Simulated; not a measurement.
The system is IrRu.

```
Ir Ru
1.0
     1.34814    0.77835    4.42578
    -1.34814    0.77835    4.42578
     0.00000   -1.55670    4.42578
Ir Ru
1 1
Direct
  0.00000 0.00000 0.00000
  0.50000 0.50000 0.50000
```

The cell comes from a database or a generator and needn't be the stable form of this composition.

```yaml
Program: an electronic-structure code
Task: relaxation of cell and atoms
Functional: PBEsol0
Potentials_or_basis: built-in PAW
Cutoff: "420 eV (not typed: the program's choice for these potentials)"
k_mesh: 6 × 6 × 6
Occupations: fermi-dirac, width 0.05 eV
Spin: no spin polarisation
```

At the start: volume 13.93 Å³/atom.

Where does the relaxation end?

It ends after 5 steps and the volume is 13.41 Å³/atom (-3.8 %); space group R-3m (No. 166, to 0.05 Å).

Step by step:
| step | energy change (eV) | largest force (eV/Å) | volume (Å³) |
| --- | --- | --- | --- |
| 1 | 0.0000 | 0.0000 | 27.86 |
| 2 | -0.0528 | 0.0000 | 26.94 |
| 3 | -0.0535 | 0.0000 | 26.80 |
| 4 | -0.0535 | 0.0000 | 26.81 |
| 5 | -0.0531 | 0.0000 | 26.81 |

Final structure:
```cif
data_structure
_symmetry_space_group_name_H-M 'P 1'
_symmetry_Int_Tables_number 1
_cell_length_a 4.6029
_cell_length_b 4.6029
_cell_length_c 4.6029
_cell_angle_alpha 33.743
_cell_angle_beta 33.743
_cell_angle_gamma 33.743
_cell_volume 26.81
loop_
_atom_site_label
_atom_site_type_symbol
_atom_site_fract_x
_atom_site_fract_y
_atom_site_fract_z
_atom_site_occupancy
Ir1 Ir 0.00000 0.00000 0.00000 1
Ru1 Ru 0.50000 0.50000 0.50000 1
```

Caveat: the k mesh is coarse (spacing up to 0.46 Å⁻¹), so the values aren't converged, least of all with exact exchange; the plane-wave basis is chosen anew once the cell has moved, so the energies of steps on either side of that aren't comparable; the PAW data sets come from PBE, with cores solved anew for the run's functional, which leaves a small shift of forces and pressure.

Cost: the PBEsol0 cell relaxation behind this (2 atoms in its input) took 78 s of wall time on one NVIDIA H100 GPU, with 2 threads of AMD EPYC 7R13 (Zen 3). The host was shared, so the time is rough. The program was a development build.
